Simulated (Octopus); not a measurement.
## BiO2: equation of state with PBEsol

The system is BiO2.

```xyz
3
Lattice="0.0000 2.7557 2.7557 2.7557 0.0000 2.7557 2.7557 2.7557 0.0000" Properties=species:S:1:pos:R:3 pbc="T T T"
Bi    0.0000    0.0000    0.0000
O     1.3778    1.3778    1.3778
O     4.1335    4.1335    4.1335
```

The cell comes from a database or a generator and needn't be the stable form of this composition.

```yaml
Program: Octopus 16.4
Task: equation of state
Functional: PBEsol
Potentials_or_basis: pseudodojo_pbesol (PseudoDojo 0.4, PBEsol)
k_mesh: 8 × 8 × 8
Occupations: fermi-dirac, width 0.05 eV
Spin: no spin polarisation
Eigensolver: chebyshev_filter
Volume_scales: "[0.94, 0.96, 0.98, 1.0, 1.02, 1.04, 1.06]"
k-point_symmetries_used: yes
ConvRelDens: 3e-07
ExtraStates: 7
DerivativesOrder: 8
```

| Quantity | Value |
| --- | --- |
| Equilibrium volume | 13.56 Å³/atom |
| Bulk modulus | 154 GPa |
| Pressure derivative of the bulk modulus | 4.0 (rough: it moves with the points fitted) |

Energy against volume, from the lowest point:
```csv
volume (Å³/atom),energy (meV/atom)
13.114,6.97
13.393,0.43
13.672,0.00
13.951,4.85
14.230,14.41
14.509,27.86
14.788,45.90
```

All runs of the series together: 38 min on 1 thread of Arm Neoverse V2, on a shared host.

Caveat: the files of the heavy main-group elements may lack f projectors, which makes oxides come out too large; the number of grid points is fixed, so the spacing changes with the cell, which shifts volumes and moduli.
